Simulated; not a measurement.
**TiAl3Ni2: from a guess to a relaxed structure**

The task: take a trial cell of TiAl3Ni2 to zero force and stress.

Method: DFT PBE, scalar-relativistic, plane waves, PAW.

**1. The structure to begin with**

It takes space group P4/mmm (No. 123, tetragonal). Conventional cell: a = 2.655 Å, b = 2.655 Å, c = 11.523 Å, α = 90.00°, β = 90.00°, γ = 90.00°. Ti (site symmetry 4/mmm) has 4 Ti at 2.65 Å and 8 Al at 2.69 Å as nearest neighbours. Al (site symmetry 4mm) is surrounded by 4 Al at 2.65 Å and 4 Ni at 2.69 Å and 4 Ti at 2.69 Å. Al (site symmetry 4/mmm) is surrounded by 4 Al at 2.65 Å and 8 Ni at 2.69 Å. Around Ni (site symmetry 4mm) lie 4 Ni at 2.65 Å and 8 Al at 2.69 Å.

As a file:

```
CELL_PARAMETERS angstrom
2.65494 0.00000 0.00000
0.00000 2.65494 0.00000
0.00000 0.00000 11.52302
ATOMIC_POSITIONS crystal
Ti 0.50000 0.50000 0.00000
Al 0.00000 0.00000 0.83333
Al 0.00000 0.00000 0.16667
Al 0.00000 0.00000 0.50000
Ni 0.50000 0.50000 0.33333
Ni 0.50000 0.50000 0.66667
```

The start is an ordering of an alloy on its end members' structure types: elements ordered on the sites of the TiAl type, Ti/Ni on Ti (P4/mmm, No. 123).

**2. Probe: one point on a coarse mesh**

Contents of input.yaml:

```yaml
crystal:
  lattice:
    - [2.65494167, 0.0, 0.0]
    - [0.0, 2.65494167, 0.0]
    - [0.0, 0.0, 11.52301611]
  atoms:
    - { symbol: Ti, position: [0.5, 0.5, 0.0] }
    - { symbol: Al, position: [0.0, 0.0, 0.83333333] }
    - { symbol: Al, position: [0.0, 0.0, 0.16666667] }
    - { symbol: Al, position: [0.0, 0.0, 0.5] }
    - { symbol: Ni, position: [0.5, 0.5, 0.33333333], spin: 2.0 }
    - { symbol: Ni, position: [0.5, 0.5, 0.66666667], spin: 2.0 }
basis:
  ecutwfc: 420
kpoints:
  mp_grid: { grid: [6, 6, 2] }
hamiltonian:
  xc: pbe
scf:
  occupations: { method: gaussian, width: 0.1 }
  lower_state_search: "off"
output:
  forces: true
  stress: true
  eigenvalues: true
  populations: true
magnetization:
  spin_polarized: true
```

Launch:

```console
dft run input.yaml --threads 1 --pin off --max-ram 2560MiB --backend cpu --events-out ev --progress --plain --runs-dir out
```

The program printed (excerpt; [...] marks lines left out):

```text
Warning: RAYON_NUM_THREADS=1 ignored (pool sized by the plan → 1); use --threads N
[...]
Pseudopotentials: kind: paw
Pseudopotential: Ti, paw, valence charge 12, recommended cutoff 420 eV (normal), Ti.paw
Pseudopotential: Al, paw, valence charge 3, recommended cutoff 420 eV (normal), Al.paw
Pseudopotential: Ni, paw, valence charge 18, recommended cutoff 420 eV (normal), Ni.paw
Functional definition: PBE
[...]
Crystal: 6 atoms, lattice volume = 81.222 Å³
Basis set: ecut = 420 eV, 1603 PW (Γ), exchange–correlation on 36×36×160 points (8 copies of the dense FFT grid, shifted against one another)
Bands: 37, of which v1, the nominal top of the filled ones, is band 29 counted from 1 (28 counted from 0)
Symmetry: 16 space group operations
Space group: P4/mmm (ITA 123), of the structure as read, at distance tolerance 4.3e-5 Å
[...]
WARN: the starting moments were not kept: the SCF closed with an absolute magnetisation of 1.0e-5 μB, where they sum to 4 μB in size (2 sites). That is at most 0.1 of that sum. Measured as dr2_m measures the in/out step, that magnetisation stands 2.0e-11 eV from none, at or under the [...]
--- Forces (eV/Å), atoms counted from 1 ---
  atom   1  Ti     0.00000000     0.00000000     0.00000000
  atom   2  Al     0.00000000     0.00000000    -2.05423370
  atom   3  Al     0.00000000     0.00000000     2.05423370
  atom   4  Al     0.00000000     0.00000000     0.00000000
  atom   5  Ni     0.00000000     0.00000000     0.24129576
  atom   6  Ni     0.00000000     0.00000000    -0.24129576
[...]
--- Stress (GPa, compression-positive) ---
        6.563411       0.000000       0.000000
        0.000000       6.563411       0.000000
        0.000000       0.000000      -6.218355
  P = ⅓ Tr σ = 2.3028 GPa (23.028 kbar)
--- Band table (eV; the first three rows and the last of 40) ---
[...]
--- Löwdin populations: 6 sites ---
  site symbol       q [e]    m [muB]
     0     Ti     11.6350    -0.0000
     1     Al      3.3170     0.0000
     2     Al      3.3170     0.0000
     3     Al      3.3167    -0.0000
     4     Ni     17.5000     0.0000
     5     Ni     17.5000     0.0000
  spilling = 0.007267 (of n_electrons = 57.000000)
```

Run time: 14 s. Hardware: 1 thread of Intel Xeon Platinum 8259CL at 2.50GHz (Skylake/Cascade Lake), shared host; peak memory 0.48 GiB.

Per atom:

```tsv
atom	Löwdin electrons
Ti1	11.63
Al2	3.32
Al3	3.32
Al4	3.32
Ni5	17.50
Ni6	17.50
```

The Löwdin counts miss 0.41 of the 57 electrons, which the atomic orbitals do not span, so they are no charges.

From the probe: pressure 2.3 GPa, largest force 2.05 eV/Å, gap on this mesh none (metal). A guess like this is first relaxed loosely on the coarse mesh.

**3. Coarse relaxation**

Edit input.yaml of step 2 so:

```diff
@@ -28 +28,6 @@
   spin_polarized: true
+relax:
+  adjacent_minimum: "off"
+  f_tol: 0.04
+  max_steps: 70
+  cell: { stress_tol: 0.4 }
```

Launch:

```console
dft run input.yaml --threads 1 --pin off --max-ram 2560MiB --backend cpu --events-out ev --progress --plain --runs-dir out
```

The program printed:

```text
Warning: RAYON_NUM_THREADS=1 ignored (pool sized by the plan → 1); use --threads N
Engine: dft, x86_64-unknown-linux-gnu
[... 5 set-up lines as earlier in the session ...]
  parameter kappa = 0.804
  parameter beta = 0.06672455060314922
  exchange = pbe_x(kappa = kappa, mu = beta*pi^2/3)
  correlation = pbe_c(beta = beta)
Crystal: 6 atoms, lattice volume = 81.222 Å³
Basis set: ecut = 420 eV, 1603 PW (Γ), exchange–correlation on 36×36×160 points (8 copies of the dense FFT grid, shifted against one another)
Bands: 37, of which v1, the nominal top of the filled ones, is band 29 counted from 1 (28 counted from 0)
[... 2 set-up lines as earlier in the session ...]
Magnetic group: BNS 123.339 (UNI 999), of the structure as read, at distance tolerance 4.3e-5 Å
k-points: 20 of 72
Non-local potential: Ti, projectors of the file, l = 0: 3, l = 1: 2, l = 2: 3, l = 3: 1
Non-local potential: Al, projectors of the file, l = 0: 2, l = 1: 2, l = 2: 1
Non-local potential: Ni, projectors of the file, l = 0: 3, l = 1: 2, l = 2: 3, l = 3: 1
PAW form: soft (Blöchl's): semilocal exchange-correlation on the pseudo side does not see the compensation charge
PAW one-centre angular grid: Ti, 590 points (default); XC on 64 Gauss nodes
PAW one-centre angular grid: Al, 110 points (default); XC on 64 Gauss nodes
PAW one-centre angular grid: Ni, 590 points (default); XC on 64 Gauss nodes
Initial density: superposition of atomic densities (chi_scale 0.1, normalization cell)
Starting moments: Σ|m| = 4 μB on 2 of 6 sites
Initial wavefunctions: pseudopotential atomic-orbital guess
Functional: x = pbe(κ = 0.804, μ = 0.2195149727645171), c = pbe(β = 0.06672455060314922)
SCF iter   1: F=—  HF=-15794.158636 eV  |F-HF|=—  |Δ(HF+E_count)|=         —  Δρ=1.29e-1 (↑7.28e-2 ↓1.29e-1)  dr2=1.25e1  dr2_m=7.21e0  M=0.879 μB ∫|m|=1.424 μB  β_m=0.30  ethr=3.10e-3  ⟨swp⟩=7.6  Hψ=6268  notcnv=0
preconditioner: auto → Kerker (q_TF=auto, 2.572 Å⁻¹)  [metal: Δε(μ)=0.026 eV  Ē_g=5.905 eV  σ=0.100 eV  W_gap=0.14  n_scr=20 (ndim 8)  ℏωp=23.7 eV  f_vac=0.000  D(μ)=3.33/eV (n_scr^D=28)]
spin=Collinear: Kerker preconditioning applied to the charge; magnetization (m = ρ↑ − ρ↓) channel mixes plain (no charge-response kernel on spin).
SCF iter   2: F=—  HF=-15793.612378 eV  |F-HF|=—  |Δ(HF+E_count)|=   5.46e-1  Δρ=1.01e-1 (↑1.01e-1 ↓6.71e-2)  dr2=1.32e1  dr2_m=4.99e0  M=1.219 μB ∫|m|=1.988 μB  β_m=0.30  ethr=3.10e-3  ⟨swp⟩=2.2  Hψ=2469  notcnv=0  defer=102
SCF iter   3: F=—  HF=-15793.312079 eV  |F-HF|=—  |Δ(HF+E_count)|=   3.00e-1  Δρ=1.23e-1 (↑8.32e-2 ↓1.23e-1)  dr2=3.20e0  dr2_m=7.78e0  M=0.734 μB ∫|m|=1.553 μB  β_m=0.30  ethr=3.10e-3  ⟨swp⟩=2.2  Hψ=2082  notcnv=0  defer=102
SCF iter   4: F=—  HF=-15792.804198 eV  |F-HF|=—  |Δ(HF+E_count)|=   5.08e-1  Δρ=9.85e-2 (↑9.78e-2 ↓9.85e-2)  dr2=4.92e-1  dr2_m=7.13e0  M=0.805 μB ∫|m|=1.783 μB  β_m=0.30  ethr=3.10e-3  ⟨swp⟩=2.1  Hψ=2042  notcnv=0  defer=105
SCF iter   5: F=—  HF=-15793.131148 eV  |F-HF|=—  |Δ(HF+E_count)|=   3.27e-1  Δρ=7.86e-2 (↑7.76e-2 ↓7.86e-2)  dr2=7.94e-2  dr2_m=4.54e0  M=0.609 μB ∫|m|=1.545 μB  β_m=0.30  ethr=8.63e-4  ⟨swp⟩=2.2  Hψ=2486  notcnv=0  defer=105
SCF iter   6: F=—  HF=-15793.399592 eV  |F-HF|=—  |Δ(HF+E_count)|=   2.68e-1  Δρ=6.15e-2 (↑6.07e-2 ↓6.15e-2)  dr2=3.35e-2  dr2_m=2.78e0  M=0.522 μB ∫|m|=1.350 μB  β_m=0.30  ethr=1.39e-4  ⟨swp⟩=2.0  Hψ=2046  notcnv=0  defer=105
Mixer restart at iter 6: flushing history
spin-set hold released at iteration 6 (the charge has settled, or the pull on large starting moments outlasts its swing): the magnetisation degrees of freedom join the quasi-Newton model from the next iteration; the mixer history was flushed
SCF iter   7: F=—  HF=-15793.561538 eV  |F-HF|=—  |Δ(HF+E_count)|=   1.62e-1  Δρ=4.81e-2 (↑4.81e-2 ↓4.73e-2)  dr2=2.36e-2  dr2_m=1.69e0  M=0.478 μB ∫|m|=1.184 μB  β_m=0.61  ethr=5.88e-5  ⟨swp⟩=1.9  Hψ=1853  notcnv=0  defer=98
SCF iter   8: F=—  HF=-15793.832180 eV  |F-HF|=—  |Δ(HF+E_count)|=   2.71e-1  Δρ=1.47e-2 (↑2.98e-3 ↓1.47e-2)  dr2=8.30e-2  dr2_m=5.66e-2  M=0.228 μB ∫|m|=0.493 μB  β_m=0.50  ethr=4.14e-5  ⟨swp⟩=2.3  Hψ=2560  notcnv=0  defer=98
SCF iter   9: F=—  HF=-15793.836605 eV  |F-HF|=—  |Δ(HF+E_count)|=   4.43e-3  Δρ=1.01e-2 (↑1.01e-2 ↓2.22e-3)  dr2=2.03e-1  dr2_m=1.87e-2  M=0.155 μB ∫|m|=0.398 μB  β_m=0.49  ethr=4.14e-5  ⟨swp⟩=2.0  Hψ=2815  notcnv=0  defer=96
SCF iter  10: F=—  HF=-15793.837372 eV  |F-HF|=—  |Δ(HF+E_count)|=   7.66e-4  Δρ=7.14e-3 (↑7.14e-3 ↓1.47e-3)  dr2=8.75e-2  dr2_m=1.01e-2  M=0.138 μB ∫|m|=0.335 μB  β_m=0.56  ethr=4.14e-5  ⟨swp⟩=1.1  Hψ=1393  notcnv=0  defer=96
SCF iter  11: F=—  HF=-15793.841551 eV  |F-HF|=—  |Δ(HF+E_count)|=   4.18e-3  Δρ=2.12e-3 (↑2.12e-3 ↓2.08e-3)  dr2=6.10e-3  dr2_m=3.06e-3  M=0.082 μB ∫|m|=0.184 μB  β_m=0.78  ethr=4.14e-5  ⟨swp⟩=1.6  Hψ=1691  notcnv=0  defer=96
SCF iter  12: F=—  HF=-15793.844818 eV  |F-HF|=—  |Δ(HF+E_count)|=   3.27e-3  Δρ=6.44e-4 (↑6.44e-4 ↓6.10e-4)  dr2=1.50e-3  dr2_m=5.57e-5  M=0.012 μB ∫|m|=0.022 μB  β_m=0.80  ethr=1.07e-5  ⟨swp⟩=2.0  Hψ=1962  notcnv=0  defer=96
SCF iter  13: F=—  HF=-15793.844845 eV  |F-HF|=—  |Δ(HF+E_count)|=   2.64e-5  Δρ=1.24e-4 (↑1.16e-4 ↓1.24e-4)  dr2=1.40e-5  dr2_m=9.08e-6  M=0.004 μB ∫|m|=0.010 μB  β_m=0.88  ethr=2.63e-6  ⟨swp⟩=1.2  Hψ=1468  notcnv=0  defer=96
SCF iter  14: F=—  HF=-15793.844855 eV  |F-HF|=—  |Δ(HF+E_count)|=   9.90e-6  Δρ=1.53e-4 (↑1.53e-4 ↓9.08e-5)  dr2=5.48e-5  dr2_m=1.48e-6  M=0.001 μB ∫|m|=0.004 μB  β_m=0.88  ethr=2.45e-8  ⟨swp⟩=2.0  Hψ=2558  notcnv=0  defer=98
SCF iter  15: F=—  HF=-15793.844854 eV  |F-HF|=—  |Δ(HF+E_count)|=   5.59e-7  Δρ=4.53e-5 (↑1.28e-5 ↓4.53e-5)  dr2=4.00e-6  dr2_m=2.56e-7  M=0.000 μB ∫|m|=0.001 μB  β_m=0.94  ethr=2.45e-8  ⟨swp⟩=2.0  Hψ=1841  notcnv=0  defer=98
SCF iter  16: F=—  HF=-15793.844854 eV  |F-HF|=—  |Δ(HF+E_count)|=   2.62e-7  Δρ=3.67e-5 (↑2.59e-5 ↓3.67e-5)  dr2=4.04e-6  dr2_m=2.82e-8  M=0.000 μB ∫|m|=0.000 μB  β_m=0.84  ethr=7.02e-9  ⟨swp⟩=1.0  Hψ=1382  notcnv=0  defer=98
iter 17 did not close the SCF: its close was put off for a magnetic moment that had not settled (scf_convergence_deferred on its scf_iter line)
SCF iter  17: F=-15793.844854 eV  HF=-15793.844854 eV  |F-HF|=3.23e-8  |Δ(HF+E_count)|=   1.62e-7  Δρ=3.80e-6 (↑1.43e-6 ↓3.80e-6)  dr2=3.57e-8  dr2_m=4.44e-9  M=-0.000 μB ∫|m|=0.000 μB  β_m=0.92  ethr=1.75e-10  ⟨swp⟩=9.2  Hψ=6907  notcnv=0
iter 18 did not close the SCF: its close was put off for a magnetic moment that had not settled (scf_convergence_deferred on its scf_iter line)
SCF iter  18: F=-15793.844854 eV  HF=-15793.844854 eV  |F-HF|=3.35e-8  |Δ(HF+E_count)|=   3.90e-9  Δρ=3.06e-6 (↑2.87e-6 ↓3.06e-6)  dr2=3.43e-8  dr2_m=4.18e-10  M=-0.000 μB ∫|m|=0.000 μB  β_m=0.81  ethr=6.26e-11  ⟨swp⟩=2.0  Hψ=4021  notcnv=0
iter 19 did not close the SCF: its close was put off for a magnetic moment that had not settled (scf_convergence_deferred on its scf_iter line)
SCF iter  19: F=-15793.844854 eV  HF=-15793.844854 eV  |F-HF|=1.48e-9  |Δ(HF+E_count)|=  8.46e-10  Δρ=8.31e-7 (↑5.51e-7 ↓8.31e-7)  dr2=1.67e-9  dr2_m=1.23e-10  M=-0.000 μB ∫|m|=0.000 μB  β_m=0.91  ethr=6.02e-11  ⟨swp⟩=2.0  Hψ=3595  notcnv=0
SCF iter  20: F=-15793.844854 eV  HF=-15793.844854 eV  |F-HF|=2.44e-10  |Δ(HF+E_count)|=  1.78e-10  Δρ=3.02e-7 (↑3.02e-7 ↓1.99e-7)  dr2=2.72e-10  dr2_m=1.06e-11  M=-0.000 μB ∫|m|=0.000 μB  ethr=2.93e-12  ⟨swp⟩=1.0  Hψ=3279  notcnv=0
WARN: the starting moments were not kept: the SCF closed with an absolute magnetisation of 1.0e-5 μB, where they sum to 4 μB in size (2 sites). That is at most 0.1 of that sum. Measured as dr2_m measures the in/out step, that magnetisation stands 2.0e-11 eV from none, at or under the dr2_threshold of 1.0e-7 eV: it is no larger than a step whose dr2_m would equal this threshold. The system may hold no moment; this SCF shows only that its start led to no more than that. To try another start: raise the starting moments (crystal.atoms[].spin, magnetization.per_species, magnetization.initial_magnetization, or on a non-collinear deck that types none of these the spinor_matrix: blocks that start its atoms; where the total moment is fixed, keep their sum and leave initial_magnetization as it is; typed ones take the place of any that the run laid by itself, positive ones on a crystal's lanthanoids without a Hubbard term where scf.initial_density.shell_occupations: [] is typed) or, if the notice of its spin-set hold's release reads "site moments contracting" or "site moments show no strong build", lengthen the hold (scf.mixing.spin_hold: { on: { confirm: 4 } }). Each may lead to a state that holds a moment. A second SCF, from the converged charge density, with the starting moments and any scf.initial_density.shell_occupations laid on it anew, would have followed, and was not run: the deck does not ask for one (magnetization.retry_lost_moments is false, the default). To let it run, set magnetization.retry_lost_moments: true and run the deck again, where that key's refused combinations let it; where memory then withholds it, that run's warning says so.
SCF 1 converged in 20 iterations: F = -15793.844854 eV  dr2 = 2.72e-10
relax step   1: F+E_penalty+E_count = -15793.84485424 eV  Δ(F+E_penalty+E_count) = +0.000e0 eV  max|allowed force component| = 2.054e0 eV/Å  Δτ_max = 0.0000 Å  P = +2.303 GPa  Ω = 81.222 Å³  (20 SCF iters, dr2 threshold 1.00e-7 eV, accepted)
[... 26 lines left out ...]
relax step   2: F+E_penalty+E_count = -15794.59269090 eV  Δ(F+E_penalty+E_count) = -7.478e-1 eV  max|allowed force component| = 7.603e-1 eV/Å  Δτ_max = 0.1963 Å  P = -1.576 GPa  Ω = 82.114 Å³  energy of the carried Pulay correction = -3.060e-4 eV  (15 SCF iters, dr2 threshold 6.00e-7 eV, accepted)
[... 24 lines left out ...]
relax step   3: F+E_penalty+E_count = -15794.93729773 eV  Δ(F+E_penalty+E_count) = -3.446e-1 eV  max|allowed force component| = 3.033e-1 eV/Å  Δτ_max = 0.1060 Å  P = +0.674 GPa  Ω = 80.405 Å³  energy of the carried Pulay correction = +2.834e-4 eV  (13 SCF iters, dr2 threshold 6.00e-7 eV, accepted)
[... 21 lines left out ...]
relax step   4: F+E_penalty+E_count = -15795.06494876 eV  Δ(F+E_penalty+E_count) = -1.277e-1 eV  max|allowed force component| = 1.413e-1 eV/Å  Δτ_max = 0.0732 Å  P = +0.573 GPa  Ω = 80.365 Å³  energy of the carried Pulay correction = +2.975e-4 eV  (12 SCF iters, dr2 threshold 6.00e-7 eV, accepted)
[... 17 lines left out ...]
relax step   5: F+E_penalty+E_count = -15795.06860184 eV  Δ(F+E_penalty+E_count) = -3.653e-3 eV  max|allowed force component| = 1.954e-2 eV/Å  Δτ_max = 0.0217 Å  P = -0.034 GPa  Ω = 80.712 Å³  energy of the carried Pulay correction = +1.768e-4 eV  (10 SCF iters, dr2 threshold 6.00e-7 eV, accepted)
[... 15 lines left out ...]
relax step   6: F+E_penalty+E_count = -15795.07376566 eV  Δ(F+E_penalty+E_count) = -5.164e-3 eV  max|allowed force component| = 1.953e-2 eV/Å  Δτ_max = 0.0000 Å  P = +0.111 GPa  Ω = 80.712 Å³  stress off target by 1.89e-1 GPa  SCF on the basis re-selected at this cell (its energy is not comparable with the rows above)  (8 SCF iters)
basis re-selected at this cell: Δ(F+E_penalty+E_count) = -5.164e-3 eV, ΔP = +0.145 GPa vs the last step (what re-selecting the basis moved, of the pressure what is left beyond the Pulay correction that the steps carried, after the strain that the cell walked since its last selection, with what the two solves' SCF thresholds leave and, on support functions, any second-order correction that the steps lacked; it is no measure of the basis error at this ecutwfc). The dense FFT grid was sized anew with the basis: this SCF ran on 20×20×72 points, the steps before it on 18×18×80, so part of this shift can come from that change (see relax.cell in the input reference). This SCF's stress stands 1.89e-1 GPa from its target on what of the cell is left free (relax.cell.stress_tol is 4.00e-1 GPa) and its largest allowed force component is 1.95e-2 eV/Å (relax.f_tol is 4.00e-2 eV/Å): within both
SCF converged after 8 iterations
Magnetization: 0.0000 μB (28.5000 up, 28.5000 down)
Absolute magnetization: 0.0000 μB (∫|ρ↑−ρ↓|, with the PAW one-centre terms)
Spin contamination: 0.0000 ħ² per cell (⟨S²⟩ above its minimum at these occupations)
Per-site moments (μB) at R_I (Å): [(4.5628654563339226e-7, 1.1674139247867539), (-1.4366020971316154e-8, 1.0375315590326366), (-1.4366021011705644e-8, 1.0375315590326368), (-7.154656471482006e-9, 1.033245848994315), (1.7750070804671662e-7, 1.033245848994315), (1.7750070820146358e-7, 1.033245848994315)]
Free energy (F): -15795.073766 eV
Harris-Foulkes:  -15795.073766 eV  (|F-HF|=1.76e-10)
Internal energy: -15795.058544 eV  (E = F + TS)
E sigma→0 (E₀):  -15795.066155 eV
Entropy (-TS):   -0.015221 eV (-2.537 meV/atom)
Fermi energy:    12.642716 eV
--- Per-component energies (eV) ---
  E_band       = -865.836343
  E_kinetic    = 917.510908
  E_local      = -11318.520763  (includes V_loc(G=0)·N_el)
  E_nonlocal   = 1314.468623
  E_hartree    = 4949.135873
  E_xc         = -389.934733
  E_vxc        = -432.384429  (∫ρ·V_xc dr)
  E_paw        = -5716.168724  (= ΣΔE_a)
  E_vpaw       = -1245.182572  (= ΣTr[D̂ρ^β])
  E_aug_tail   = 0.001153  (compensation charges beyond the density's cutoff)
  E_ewald      = -5551.550881
  E_smearing   = -0.015221  (= −TS)
  E_closure    = 0.000000  (closes the sum)
  Σ components = -15795.073766   (vs F -15795.073766, Δ=0.00e0)
--- Forces (eV/Å), atoms counted from 1 ---
  atom   1  Ti     0.00000000     0.00000000     0.00000000
  atom   2  Al     0.00000000     0.00000000    -0.01738636
  atom   3  Al     0.00000000     0.00000000     0.01738636
  atom   4  Al     0.00000000     0.00000000     0.00000000
  atom   5  Ni     0.00000000     0.00000000     0.01953238
  atom   6  Ni     0.00000000     0.00000000    -0.01953238
  max |Σ_I F_I| component: 3.16e-30 eV/Å
--- Stress (GPa, compression-positive) ---
        0.189035       0.000000       0.000000
        0.000000       0.189035       0.000000
        0.000000       0.000000      -0.045678
  P = ⅓ Tr σ = 0.1108 GPa (1.108 kbar)
--- Band table (eV; the first three rows and the last of 40) ---
  k-point 0 ↑: bands = ["-90.6355", "-90.6352", "-51.0405", "-51.0405", "-51.0401", "-51.0401", "-51.0354", "-51.0288", "-43.8975", "-20.3203", "-19.8638", "-19.8638", "2.0036", "3.4854", "4.4569", "7.6929", "8.3715", "9.5828", "9.7733", "9.8773", "10.7040", "10.7040", "10.9746", "10.9746", "11.2675", "11.2972", "11.7198", "11.9293", "13.2088", "14.6255", "14.6255", "14.9397", "15.9882", "19.3219", "19.3219", "19.7614", "20.7333"]
[... 3 lines left out ...]
--- Relaxed structure (5 steps of the walk, 5 accepted, 1 SCFs on fresh bases) ---
  F+E_penalty+E_count = -15795.07376566 eV   max|allowed force component| = 1.953e-2 eV/Å   (the final SCF, on the basis selected at the relaxed cell)
  cell:  # Å, volume = 80.7119 Å³
    - [2.830094363119403, -8.264846600483694e-34, 0.0]
    - [3.5420771144930114e-34, 2.830094363119403, 0.0]
    - [0.0, 0.0, 10.07710627311267]
  atoms:
    - { symbol: Ti, position: [0.5, 0.5, 3.5126984740565033e-19] }
    - { symbol: Al, position: [-1.0537383527243371e-33, 1.74741480148801e-34, 0.8006997420514792] }
    - { symbol: Al, position: [-3.8953181845062435e-34, -1.698298277338076e-34, 0.19930025794852083] }
    - { symbol: Al, position: [-1.5864637300428436e-33, -1.2222458125002617e-34, 0.5] }
    - { symbol: Ni, position: [0.5, 0.5, 0.35050415984257943] }
    - { symbol: Ni, position: [0.5, 0.5, 0.6494958401574206] }
--- Löwdin populations: 6 sites ---
  site symbol       q [e]    m [muB]
     0     Ti     11.5094     0.0000
     1     Al      3.3685    -0.0000
     2     Al      3.3685    -0.0000
     3     Al      3.3033    -0.0000
     4     Ni     17.5037     0.0000
     5     Ni     17.5037     0.0000
  spilling = 0.007771 (of n_electrons = 57.000000)
```

Run time: 66 s. Hardware: 1 thread of Intel Xeon Platinum 8259CL at 2.50GHz (Skylake/Cascade Lake), shared host; peak memory 0.5 GiB.

Relaxation path:

```csv
step,energy from step 1 (eV/cell),largest force component (eV/Å),pressure (GPa),volume (Å³)
1,0.0000,2.0542,2.30,81.22
2,-0.7478,0.7603,-1.58,82.11
3,-1.0924,0.3033,0.67,80.41
4,-1.2201,0.1413,0.57,80.36
5,-1.2237,0.0195,-0.03,80.71
6,-1.2289,0.0195,0.11,80.71
```

Step 1 is the start. Step 6 repeats the geometry before it on a plane-wave basis chosen anew for that cell, so its energy need not be comparable with the rows above.

|  | before | after | change |
| --- | --- | --- | --- |
| a (Å) | 2.655 | 2.830 | +6.6 % |
| b (Å) | 2.655 | 2.830 | +6.6 % |
| c (Å) | 11.523 | 10.077 | -12.5 % |
| volume (Å³/atom) | 13.54 | 13.45 | -0.6 % |
| shortest distance (Å) | 2.655 | 2.505 | -5.7 % |
| space group (0.01 Å) | P4/mmm | P4/mmm | same |

Forces and stress were held to the start's 16 operations: a distortion of lower symmetry was not tested.

By site:

```tsv
atom	Löwdin electrons
Ti1	11.51
Al2	3.37
Al3	3.37
Al4	3.30
Ni5	17.50
Ni6	17.50
```

The Löwdin counts miss 0.44 of the 57 electrons, which the atomic orbitals do not span, so they are no charges.

(Continued in part 2 of 2.)
